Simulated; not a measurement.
Program: an electronic-structure code.

Input:

```yaml
crystal:
  lattice:
    - [5.451856, 0.0, 0.0]
    - [2.725928, 4.721445, 0.0]
    - [0.0, 0.0, 16.564277]
  atoms:
    - { symbol: Cd, position: [0.0, 0.0, 0.0603709] }
    - { symbol: Co, position: [0.5, 0.5, 0.0603709], spin: 1.54 }
    - { symbol: Co, position: [0.5, 0.0, 0.0603709], spin: 1.54 }
    - { symbol: Co, position: [0.0, 0.5, 0.0603709], spin: 1.52 }
    - { symbol: "N", position: [0.3333333, 0.3333333, 0.1275549], spin: 0.06 }
    - { symbol: Cd, position: [0.66528532, 0.66714215, 0.18492587] }
    - { symbol: Co, position: [0.17105084, 0.17114943, 0.1973451], spin: 0.95 }
    - { symbol: Co, position: [0.17072927, 0.6577589, 0.19739286], spin: 0.95 }
    - { symbol: Co, position: [0.65939998, 0.17002164, 0.1970654], spin: 0.94 }
    - { symbol: "N", position: [-0.00140647, 0.00045263, 0.26010128], spin: 0.07 }
    - { symbol: Cd, position: [0.33437535, 0.33251667, 0.33859055] }
    - { symbol: Co, position: [0.82770763, 0.81835122, 0.31693171], spin: 0.55 }
    - { symbol: Co, position: [0.82895346, 0.35362219, 0.31689831], spin: 0.57 }
    - { symbol: Co, position: [0.35176842, 0.82513368, 0.31830311], spin: 0.67 }
    - { symbol: "N", position: [0.66702999, 0.66628906, 0.37675908] }
    - { symbol: "N", position: [0.42857081, 0.30609917, 0.47884649] }
    - { symbol: H, position: [0.55550928, 0.09626607, 0.49207855] }
    - { symbol: H, position: [0.54256256, 0.40790993, 0.48430637] }
    - { symbol: H, position: [0.26015176, 0.39355486, 0.51740453] }
magnetization:
  spin_polarized: true
basis:
  ecutwfc: 420.0
kpoints:
  mp_grid: { grid: [2, 2, 1] }
hamiltonian:
  xc: pbe
  dispersion: d3bj
scf:
  occupations: { method: gaussian, width: 0.02 }
  lower_state_search: "off"
  max_iter: 3
neb:
  images: 3
  f_tol: 0.05
  max_iterations: 8
  order_check: false
  spring: 0.1
  optimiser: fire
  constraints: [{ sites: [0, 1, 2, 3, 4] }]
  final_atoms:
    - { symbol: Cd, position: [0.0, 0.0, 0.06037088] }
    - { symbol: Co, position: [0.49999991, 0.50000004, 0.06037088] }
    - { symbol: Co, position: [0.49999995, 0.0, 0.06037088] }
    - { symbol: Co, position: [-4.0e-08, 0.50000004, 0.06037088] }
    - { symbol: "N", position: [0.33333328, 0.33333336, 0.12755494] }
    - { symbol: Cd, position: [0.66332564, 0.6653678, 0.1893347] }
    - { symbol: Co, position: [0.16462939, 0.18326372, 0.19897164] }
    - { symbol: Co, position: [0.17054208, 0.65905171, 0.19444399] }
    - { symbol: Co, position: [0.66009123, 0.17120412, 0.19476644] }
    - { symbol: "N", position: [-0.00242018, 0.00617532, 0.25498436] }
    - { symbol: Cd, position: [0.33778564, 0.33006188, 0.34183624] }
    - { symbol: Co, position: [0.85811042, 0.80618645, 0.31548128] }
    - { symbol: Co, position: [0.85603408, 0.30405447, 0.341019] }
    - { symbol: Co, position: [0.33021135, 0.83607532, 0.32069827] }
    - { symbol: "N", position: [0.66622817, 0.67718432, 0.36441326] }
    - { symbol: "N", position: [0.66049376, 0.25218025, 0.43532977] }
    - { symbol: H, position: [1.14540796, 0.07944678, 0.38913436] }
    - { symbol: H, position: [0.61331668, 0.4130262, 0.4750361] }
    - { symbol: H, position: [0.7654909, 0.06339187, 0.46510049] }
```

Run as:

```bash
$ dft run input.yaml --threads 4 --pin off --max-ram 10240MiB --backend cpu --events-out ev --progress --plain --runs-dir out
```

Q: What happens when this is run?

A: The calculation stopped without meeting its thresholds.

```
[...]
Error: did not converge after 3 iterations: dr2 = 9.44e0 (threshold 1.00e-7), under the density mixer `msr1`, which `scf.mixing.algorithm: auto` chose by the deck's other keys (type `scf.mixing.algorithm: msr1` to keep it); raise `scf.max_iter`, which need not help a stalled SCF, or adjust the mixing (`scf.mixing`) or, under a smearing, its width (`scf.occupations.width`, in either direction: another width is another result); this run sums exchange and correlation on more points than the dense …
```

Cost: the run behind this (19 atoms in its input, 3 SCF iterations) lasted 1.6 s of wall time on 4 threads of AMD EPYC 9R45 (Zen 5), with a peak memory of 1.6 GiB. The host was shared, and the program was a development build.
